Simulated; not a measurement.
# Zr⁺ in [Kr] 4d2 5s1: an all-electron calculation

Aim: the levels, the sizes of the orbitals and the parts of the energy of the zirconium ion Zr+.

Program: a radial shooting solver on a logarithmic mesh, Libxc functionals. Level of theory: scalar-relativistic Kohn-Sham, BP86, spin-polarised, spherical densities, finite nucleus; open shells are filled with parallel spins first. These are calculated values, not measurements, unless marked.

**The experiment to reproduce.**

NIST reports: ionisation energy of Zr⁺ 13.13 eV.

The results are compared with them further down.

## 1. What is computed

* element: zirconium (Z = 40)
* charge: +1
* electrons: 39
* configuration: [Kr] 4d2 5s1
* nuclear rms radius: 4.2694 fm

Outer shells as boxes (Hund's rule):

Zr⁺
```
[Kr] core
4d [↑ ][↑ ][  ][  ][  ]
5s [↑ ]
```

In the logs a row gives level, spin channel, occupation and eigenvalue; Etot, Ekin, Encl (electron-nucleus), Eh (Hartree) and Exc are energies, all in hartree; err is the last residual, it the number of iterations.

## 2. Self-consistent calculation

Settings of this run:

```text
Z 40
configuration [Kr] 4d2 5s1 5p0 6s0 4f0 5d0
relativity scalar-relativistic
functional b88,p86
spin polarised
nucleus finite rms 4.2694 fm
c 137.035999084
```

Launch:

```bash
$ python run_ks.py task.json out
```

This one command runs every case of the session in turn.

Standard output:

```text
1s      1   1.0000        -655.44178825
2s      1   1.0000         -91.03134102
2p      1   3.0000         -81.20553074
3s      1   1.0000         -15.12302315
3p      1   3.0000         -11.92268289
3d      1   5.0000          -6.67043903
4s      1   1.0000          -2.26580460
4p      1   3.0000          -1.45838616
4d      1   2.0000          -0.39487456
5s      1   1.0000          -0.39337188
5p      1   0.0000          -0.24901452
6s      1   0.0000          -0.11300777
4f      1   0.0000          -0.04372429
5d      1   0.0000          -0.08844645
1s      2   1.0000        -655.44135571
2s      2   1.0000         -91.02538110
2p      2   3.0000         -81.20104045
3s      2   1.0000         -15.11912845
3p      2   3.0000         -11.91842346
3d      2   5.0000          -6.66432738
4s      2   1.0000          -2.22766401
4p      2   3.0000          -1.41312295
4d      2   0.0000          -0.33290902
5s      2   0.0000          -0.33348441
5p      2   0.0000          -0.20425597
6s      2   0.0000          -0.10273266
4f      2   0.0000          -0.04127015
5d      2   0.0000          -0.07781707
Etot -3599.089580865359
Ekin 3700.5554452693095
Encl -8655.724680774056
Eh 1470.6907238005733
Exc -114.61106916118634
err 6.039945375989125e-10
it 19
```

Residual by iteration: 4.4e+00, 2.2e+00, 4.7e-01, 1.2e-01, 1.4e-02, 1.0e-03, 5.6e-05, 8.4e-05, 6.3e-05, 5.5e-05, 1.3e-06, 8.0e-08, 1.3e-07, 4.9e-08, 2.3e-08, 2.8e-08, 1.2e-08, 6.0e-10, 6.0e-10.

## 3. Shells

Radial moments (bohr):

```
  level  occupation  energy (eV)      <r>  outermost maximum (interpolated)  90 % within  nodes
  1s up           1     -17835.5  0.03706                            0.0241       0.0664      0
1s down           1     -17835.5  0.03706                            0.0241       0.0664      0
  2s up           1      -2477.1   0.1626                             0.137        0.251      1
2s down           1      -2476.9   0.1626                             0.137        0.251      1
  2p up           3      -2209.7   0.1417                             0.109        0.231      0
2p down           3      -2209.6   0.1417                             0.109        0.231      0
  3s up           1      -411.52   0.4585                             0.408        0.679      2
3s down           1      -411.41   0.4585                             0.408        0.679      2
  3p up           3      -324.43   0.4622                             0.402        0.700      1
3p down           3      -324.32   0.4621                             0.402        0.700      1
  3d up           5      -181.51   0.4526                             0.347        0.728      0
3d down           5      -181.35   0.4525                             0.347        0.728      0
  4s up           1      -61.656    1.215                              1.08         1.78      3
4s down           1      -60.618    1.209                              1.08         1.76      3
  4p up           3      -39.685    1.373                              1.18         2.04      2
4p down           3      -38.453    1.361                              1.18         2.02      2
  4d up           2      -10.745    2.137                              1.60         3.43      1
  5s up           1      -10.704    3.344                              2.97         4.84      4
4d down           0       -9.059    2.138                              1.57         3.47      1
  5p up           0       -6.776    4.103                              3.61         5.99      3
```

The radial density on a logarithmic grid:

```
r (bohr)  4πr²ρ (e/bohr)
 0.00125           1.051
 0.00194           2.308
 0.00301           4.913
 0.00468           9.975
 0.00732           19.02
  0.0114           31.97
  0.0177           45.24
  0.0274           50.25
  0.0426           44.22
  0.0661           45.20
   0.103           60.33
   0.161           50.97
   0.249           37.44
   0.387           45.44
   0.601           21.92
   0.934           9.499
    1.45           7.072
    2.25           2.068
    3.52          0.5982
    5.47         0.07679
```

Electron localisation function: r (bohr), ELF and a bar.

```
  0.00125  1.00 ##############################
  0.00194  1.00 ##############################
  0.00301  1.00 ##############################
  0.00468  1.00 ##############################
  0.00732  1.00 ##############################
   0.0114  1.00 ##############################
   0.0177  0.99 ##############################
   0.0274  0.91 ###########################
   0.0426  0.48 ##############
   0.0661  0.35 ###########
    0.103  0.73 ######################
    0.161  0.62 ###################
    0.249  0.30 #########
    0.387  0.76 #######################
    0.601  0.53 ################
    0.934  0.33 ##########
     1.45  0.76 #######################
     2.25  0.32 #########
     3.52  0.44 #############
     5.47  0.29 #########
```

Radial Coulomb (F) and exchange (G) integrals, eV:

```
integral  shells   value
      F0  5s, 5s   7.324
      F0  5s, 4d   8.503
      G2  5s, 4d   2.281
      F0  5s, 4p   9.144
      G1  5s, 4p   0.695
      F0  5s, 4s   9.262
      G0  5s, 4s   0.431
      F0  5s, 5p   6.522
      G1  5s, 5p   4.170
      F0  4d, 4d  11.598
```

X-ray form factor f at sin θ/λ (1/Å): 0.05: 38.22, 0.15: 33.85, 0.25: 29.17, 0.4: 23.61, 0.6: 18.68, 1: 11.89, 1.5: 7.25.

## 4. Summary of results

| quantity | value |
| --- | --- |
| total energy | -3599.08958 hartree |
| exchange-correlation share of it | 3.18 % |
| −T/E | 1.0282 |
| highest occupied level | 5s up, -10.704 eV |
| most extended occupied level | 5s up, <r> = 3.34 bohr |
| radius at density 0.001 e/bohr³ | 4.45 bohr |
| maxima of the radial density | 3 |
| ionisation energy, NIST | 13.130 (exp.) eV |

**Reading.** The radial density shows 3 maxima for 5 occupied principal shells; where shells overlap, one shows as a shoulder or not at all. −T/E is 1.028: with relativity the kinetic term as defined here no longer equals −E. The top level binds by 10.704 eV, 82 % of the NIST ionisation energy of 13.130 eV; the potential of a semilocal functional falls off too fast, so its top eigenvalue is too shallow. Open shells are spherical and high-spin; term and fine-structure splittings are not resolved.

Run time: the run behind this took 0.28 s of wall time on one thread (processor not recorded).
